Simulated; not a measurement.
**BN: a line through an energy map**

Aim: follow the energy of BN (P6_3mc, No. 186; 4 atoms in the cell) along one coordinate, shift of B1 along [0 0 1], with the other held at c/a of the conventional cell at fixed volume = 1.572.

Program: an electronic-structure code. Level of theory: DFT LDA, scalar-relativistic, plane waves, PAW. These are calculated values, not measurements.

42 further runs of the same task are left out: 42 set aside as unsound or not needed.

## Step 1: Starting point

It takes space group P6_3mc (No. 186, hexagonal). Conventional cell: a = 2.523 Å, b = 2.523 Å, c = 4.175 Å, α = 90.00°, β = 90.00°, γ = 120.00°. B (site symmetry 3m) has 4 N at 1.55 to 1.56 Å as nearest neighbours. Around N (site symmetry 3m) lie 4 B at 1.55 to 1.56 Å.

Structure file:

```cif
data_structure
_symmetry_space_group_name_H-M 'P 1'
_symmetry_Int_Tables_number 1
_cell_length_a 2.5233
_cell_length_b 2.5233
_cell_length_c 4.1752
_cell_angle_alpha 90.000
_cell_angle_beta 90.000
_cell_angle_gamma 120.000
_cell_volume 23.02
loop_
_atom_site_label
_atom_site_type_symbol
_atom_site_fract_x
_atom_site_fract_y
_atom_site_fract_z
_atom_site_occupancy
B1 B 0.66667 0.33333 0.99971 1
B2 B 0.33333 0.66667 0.49971 1
N1 N 0.66667 0.33333 0.62529 1
N2 N 0.33333 0.66667 0.12529 1
```

It goes back to an entry of the Materials Project, which need not be the stable form.

It is the result of an earlier relaxation at this level (volume 5.76 Å³/atom; gap on the mesh: 4.93 eV).

## Step 2: Plan of the line

Atoms count from 1 in the order of the input.

The energy is mapped over a free internal coordinate and the cell.

- shift of B1 along [0 0 1], its symmetry partners moved as symmetry demands (measured in the relaxed cell): 9 values from −0.150 to 0.150 Å
- c/a of the conventional cell at fixed volume: 9 values from 1.324 to 1.986

Nothing else is relaxed (all other coordinates fixed). Energies count from the relaxed crystal. Points are written as (first, second).

## Step 3: Grid point (−0.150 Å, 1.572)

Contents of input.yaml:

```yaml
crystal:
  lattice:
    - [2.5668493687, 0.0, 0.0]
    - [-1.2834246844, 2.222956761, 0.0]
    - [0.0, 0.0, 4.0348305227]
  atoms:
    - { symbol: B, position: [0.6666666667, 0.3333333333, 0.9637824377] }
    - { symbol: B, position: [0.3333333333, 0.6666666667, 0.4637824377] }
    - { symbol: "N", position: [0.6666666667, 0.3333333333, 0.625291269] }
    - { symbol: "N", position: [0.3333333333, 0.6666666667, 0.125291269] }
basis:
  ecutwfc: 520.0
kpoints:
  mp_grid: { grid: [12, 12, 6] }
hamiltonian:
  xc: lda
  pseudopotentials: { kind: paw }
scf:
  occupations: { method: gaussian, width: 0.05 }
output:
  forces: true
  stress: true
  eigenvalues: true
  write_density: true
  write_potential: true
  elf: true
  volumetric_format: npy
```

Command:

```
$ dft run input.yaml --threads 1 --pin off --max-ram 2048MiB --backend cpu --events-out ev --progress --plain --runs-dir out
```

Standard output (excerpt; [...] marks lines left out):

```text
Warning: RAYON_NUM_THREADS=1 ignored (pool sized by the plan → 1); use --threads N
[...]
Pseudopotentials: kind: paw
Pseudopotential: B, paw, valence charge 3, recommended cutoff 420 eV (normal), B.paw
Pseudopotential: N, paw, valence charge 5, recommended cutoff 420 eV (normal), N.paw
Functional definition: SPW92
[...]
Crystal: 4 atoms, lattice volume = 23.023 Å³
Basis set: ecut = 520 eV, 615 PW (Γ)
Bands: 12, of which v1, the nominal top of the filled ones, is band 8 counted from 1 (7 counted from 0)
Symmetry: 12 space group operations
Space group: P63mc (ITA 186), of the structure as read, at distance tolerance 2.8e-5 Å
k-points: 76 of 864 (time reversal used)
[...]
SCF iter   1: F=—  HF=-1051.919699 eV  |F-HF|=—  |Δ(HF+E_count)|=         —  Δρ=9.57e-3  dr2=1.49e-2  ethr=1.77e-3  ⟨swp⟩=5.9  Hψ=5133  notcnv=0
[...]
SCF iter   6: F=-1051.914369 eV  HF=-1051.914369 eV  |F-HF|=1.22e-9  |Δ(HF+E_count)|=   1.60e-7  Δρ=5.90e-6  dr2=1.92e-9  ethr=6.25e-10  ⟨swp⟩=8.0  Hψ=5540  notcnv=0
[...]
SCF converged after 6 iterations
Free energy (F): -1051.914369 eV
[...]
E sigma→0 (E₀):  -1051.914369 eV
Fermi energy:    13.485901 eV
[...]
--- Forces (eV/Å), atoms counted from 1 ---
  atom   1  B     -0.00000000    -0.00000000     6.03624318
  atom   2  B     -0.00000000     0.00000000     6.03624318
  atom   3  N      0.00000000     0.00000000    -6.03625962
  atom   4  N      0.00000000    -0.00000000    -6.03625962
[...]
--- Stress (GPa, compression-positive) ---
      -15.958886       0.000000      -0.000000
        0.000000     -15.958886       0.000000
       -0.000000       0.000000      79.282287
  P = ⅓ Tr σ = 15.7882 GPa (157.882 kbar)
--- Band table (eV; the first three rows and the last of 76) ---
  k-point 0: bands = ["-9.1074", "-4.5951", "0.2430", "9.0331", "9.0331", "9.5160", "12.0371", "12.0371", "19.0242", "19.0242", "20.5616", "21.6222"]
[...]
```

Run time: 7 s. Hardware: 1 thread of Arm Neoverse N1, shared host; peak memory 0.3 GiB.

Density in a lattice plane of the grid's cell (edges 2.57 and 4.03 Å, at 0.333 of the third edge), which holds B and N.

Values in e/Å³, 12 rows by 8 columns:
```
0.40 0.31 0.33 0.47 0.67 0.65 0.68 0.61
0.31 0.18 0.20 0.41 0.96 1.54 1.38 0.74
0.40 0.19 0.23 0.58 1.58 2.77 2.42 1.16
0.63 0.31 0.36 0.91 2.52 3.85 3.56 1.90
0.78 0.44 0.50 1.06 2.57 3.59 3.43 2.00
0.64 0.45 0.49 0.78 1.43 2.07 1.89 1.17
0.40 0.37 0.38 0.43 0.52 0.60 0.58 0.47
0.30 0.37 0.36 0.28 0.22 0.19 0.19 0.23
0.40 0.54 0.52 0.36 0.23 0.18 0.18 0.25
0.62 0.81 0.79 0.58 0.42 0.35 0.36 0.44
0.77 0.89 0.88 0.77 0.69 0.61 0.63 0.69
0.64 0.61 0.62 0.69 0.70 0.43 0.53 0.72
```
Columns run along the first of these edges and rows up along the second, over one cell in 8 and 12 even steps from the bottom left corner. Atoms in the plane (fractional): B at (0.67, 0.96), N at (0.67, 0.63).

ELF in the same plane.

Values, 12 rows by 8 columns:
```
0.35 0.30 0.32 0.36 0.23 0.12 0.13 0.28
0.24 0.08 0.11 0.36 0.68 0.83 0.80 0.59
0.40 0.10 0.16 0.56 0.80 0.84 0.84 0.75
0.61 0.23 0.32 0.70 0.63 0.22 0.36 0.71
0.74 0.38 0.48 0.80 0.69 0.24 0.40 0.79
0.68 0.36 0.44 0.75 0.79 0.68 0.72 0.80
0.36 0.25 0.27 0.40 0.50 0.52 0.52 0.47
0.22 0.37 0.34 0.19 0.10 0.07 0.08 0.11
0.40 0.55 0.52 0.33 0.14 0.07 0.07 0.17
0.61 0.65 0.64 0.56 0.38 0.24 0.26 0.44
0.74 0.72 0.72 0.72 0.54 0.24 0.30 0.63
0.69 0.65 0.66 0.67 0.34 0.02 0.06 0.48
```
Columns run along the first of these edges and rows up along the second, over one cell in 8 and 12 even steps from the bottom left corner. Atoms in the plane (fractional): B at (0.67, 0.96), N at (0.67, 0.63).

Both are smooth fields of the valence electrons: close to the nuclei they are not physical.

Maxima of ELF outside the ion cores: 0.93 on the B–N line, 0.6 Å from B; 0.91 on the N–B line, 0.8 Å from N.

Energy on the map's scale: 242 meV/atom.

## Step 4: The run at (−0.113 Å, 1.572)

Edit input.yaml of step 3 so:

```diff
@@ -6,4 +6,4 @@
   atoms:
-    - { symbol: B, position: [0.6666666667, 0.3333333333, 0.9637824377] }
-    - { symbol: B, position: [0.3333333333, 0.6666666667, 0.4637824377] }
+    - { symbol: B, position: [0.6666666667, 0.3333333333, 0.972764011] }
+    - { symbol: B, position: [0.3333333333, 0.6666666667, 0.472764011] }
     - { symbol: "N", position: [0.6666666667, 0.3333333333, 0.625291269] }
@@ -23,5 +23 @@
   eigenvalues: true
-  write_density: true
-  write_potential: true
-  elf: true
-  volumetric_format: npy
```

Command:

```
$ dft run input.yaml --threads 1 --pin off --max-ram 2048MiB --backend cpu --events-out ev --progress --plain --runs-dir out
```

Standard output (excerpt; [...] marks lines left out):

```text
Warning: RAYON_NUM_THREADS=1 ignored (pool sized by the plan → 1); use --threads N
[...]
[... 4 set-up lines as earlier in the session ...]
[...]
Crystal: 4 atoms, lattice volume = 23.023 Å³
Basis set: ecut = 520 eV, 615 PW (Γ)
Bands: 12, of which v1, the nominal top of the filled ones, is band 8 counted from 1 (7 counted from 0)
[... 2 set-up lines as earlier in the session ...]
k-points: 76 of 864 (time reversal used)
[...]
SCF iter   1: F=—  HF=-1052.292825 eV  |F-HF|=—  |Δ(HF+E_count)|=         —  Δρ=9.63e-3  dr2=1.55e-2  ethr=1.77e-3  ⟨swp⟩=5.8  Hψ=5039  notcnv=0
[...]
SCF iter   6: F=-1052.287546 eV  HF=-1052.287546 eV  |F-HF|=5.02e-10  |Δ(HF+E_count)|=   4.05e-8  Δρ=4.13e-6  dr2=9.24e-10  ethr=6.25e-10  ⟨swp⟩=4.3  Hψ=3188  notcnv=0
[...]
SCF converged after 6 iterations
Free energy (F): -1052.287546 eV
[...]
E sigma→0 (E₀):  -1052.287546 eV
Fermi energy:    13.638227 eV
[...]
--- Forces (eV/Å), atoms counted from 1 ---
  atom   1  B     -0.00000000    -0.00000000     4.29648454
  atom   2  B     -0.00000000     0.00000000     4.29648454
  atom   3  N      0.00000000     0.00000000    -4.29649398
  atom   4  N      0.00000000    -0.00000000    -4.29649398
[...]
--- Stress (GPa, compression-positive) ---
      -16.836690       0.000000      -0.000000
        0.000000     -16.836690       0.000000
       -0.000000       0.000000      64.201674
  P = ⅓ Tr σ = 10.1761 GPa (101.761 kbar)
--- Band table (eV; the first three rows and the last of 76) ---
  k-point 0: bands = ["-9.0888", "-4.4872", "0.2867", "9.0167", "9.0167", "9.9728", "11.9251", "11.9251", "19.0949", "19.0949", "20.5022", "21.6910"]
[...]
```

Wall time 4.6 s (1 thread of Arm Neoverse N1, shared host); peak memory 0.3 GiB.

On the map this point reads 149 meV/atom.

## Step 5: Point (−0.075 Å, 1.572)

Edit input.yaml of step 4 so:

```diff
@@ -6,4 +6,4 @@
   atoms:
-    - { symbol: B, position: [0.6666666667, 0.3333333333, 0.972764011] }
-    - { symbol: B, position: [0.3333333333, 0.6666666667, 0.472764011] }
+    - { symbol: B, position: [0.6666666667, 0.3333333333, 0.9817455843] }
+    - { symbol: B, position: [0.3333333333, 0.6666666667, 0.4817455843] }
     - { symbol: "N", position: [0.6666666667, 0.3333333333, 0.625291269] }
```

Command:

```
$ dft run input.yaml --threads 1 --pin off --max-ram 2048MiB --backend cpu --events-out ev --progress --plain --runs-dir out
```

Standard output (excerpt; [...] marks lines left out):

```text
Warning: RAYON_NUM_THREADS=1 ignored (pool sized by the plan → 1); use --threads N
[...]
[... 4 set-up lines as earlier in the session ...]
[...]
Crystal: 4 atoms, lattice volume = 23.023 Å³
Basis set: ecut = 520 eV, 615 PW (Γ)
Bands: 12, of which v1, the nominal top of the filled ones, is band 8 counted from 1 (7 counted from 0)
[... 2 set-up lines as earlier in the session ...]
k-points: 76 of 864 (time reversal used)
[...]
SCF iter   1: F=—  HF=-1052.547314 eV  |F-HF|=—  |Δ(HF+E_count)|=         —  Δρ=9.70e-3  dr2=1.59e-2  ethr=1.77e-3  ⟨swp⟩=5.7  Hψ=4994  notcnv=0
[...]
SCF iter   6: F=-1052.542053 eV  HF=-1052.542053 eV  |F-HF|=2.54e-10  |Δ(HF+E_count)|=   7.18e-9  Δρ=3.14e-6  dr2=5.36e-10  ethr=2.83e-10  ⟨swp⟩=2.0  Hψ=3065  notcnv=0
[...]
SCF converged after 6 iterations
Free energy (F): -1052.542053 eV
[...]
E sigma→0 (E₀):  -1052.542053 eV
Fermi energy:    13.779829 eV
[...]
--- Forces (eV/Å), atoms counted from 1 ---
  atom   1  B     -0.00000000    -0.00000000     2.75900852
  atom   2  B     -0.00000000     0.00000000     2.75900852
  atom   3  N      0.00000000     0.00000000    -2.75901220
  atom   4  N      0.00000000    -0.00000000    -2.75901220
[...]
--- Stress (GPa, compression-positive) ---
      -17.167742       0.000000      -0.000000
        0.000000     -17.167742       0.000000
       -0.000000       0.000000      52.565735
  P = ⅓ Tr σ = 6.0767 GPa (60.767 kbar)
--- Band table (eV; the first three rows and the last of 76) ---
  k-point 0: bands = ["-9.0742", "-4.3959", "0.3394", "8.9854", "8.9854", "10.4241", "11.7915", "11.7915", "19.1771", "19.1771", "20.4514", "21.7063"]
[...]
```

Run time: 4.6 s. Hardware: 1 thread of Arm Neoverse N1, shared host; peak memory 0.3 GiB.

Energy on the map's scale: 85 meV/atom.

## Step 6: The run at (−0.037 Å, 1.572)

Edit input.yaml of step 5 so:

```diff
@@ -6,4 +6,4 @@
   atoms:
-    - { symbol: B, position: [0.6666666667, 0.3333333333, 0.9817455843] }
-    - { symbol: B, position: [0.3333333333, 0.6666666667, 0.4817455843] }
+    - { symbol: B, position: [0.6666666667, 0.3333333333, 0.9907271577] }
+    - { symbol: B, position: [0.3333333333, 0.6666666667, 0.4907271577] }
     - { symbol: "N", position: [0.6666666667, 0.3333333333, 0.625291269] }
```

Command:

```
$ dft run input.yaml --threads 1 --pin off --max-ram 2048MiB --backend cpu --events-out ev --progress --plain --runs-dir out
```

Standard output (excerpt; [...] marks lines left out):

```text
[...]
SCF converged after 6 iterations
Free energy (F): -1052.692053 eV
[...]
E sigma→0 (E₀):  -1052.692053 eV
Fermi energy:    13.912354 eV
[...]
--- Forces (eV/Å), atoms counted from 1 ---
  atom   1  B     -0.00000000    -0.00000000     1.41093064
  atom   2  B      0.00000000     0.00000000     1.41093064
  atom   3  N      0.00000000     0.00000000    -1.41092893
  atom   4  N      0.00000000    -0.00000000    -1.41092893
[...]
--- Stress (GPa, compression-positive) ---
      -17.006738       0.000000      -0.000000
        0.000000     -17.006738       0.000000
       -0.000000       0.000000      43.905125
  P = ⅓ Tr σ = 3.2972 GPa (32.972 kbar)
--- Band table (eV; the first three rows and the last of 76) ---
  k-point 0: bands = ["-9.0631", "-4.3199", "0.3984", "8.9417", "8.9417", "10.8644", "11.6428", "11.6428", "19.2651", "19.2651", "20.4096", "21.6287"]
[...]
```

Wall time 4.5 s (1 thread of Arm Neoverse N1, shared host); peak memory 0.3 GiB.

That is 48 meV/atom from the zero.

[end of part 1 of 2]
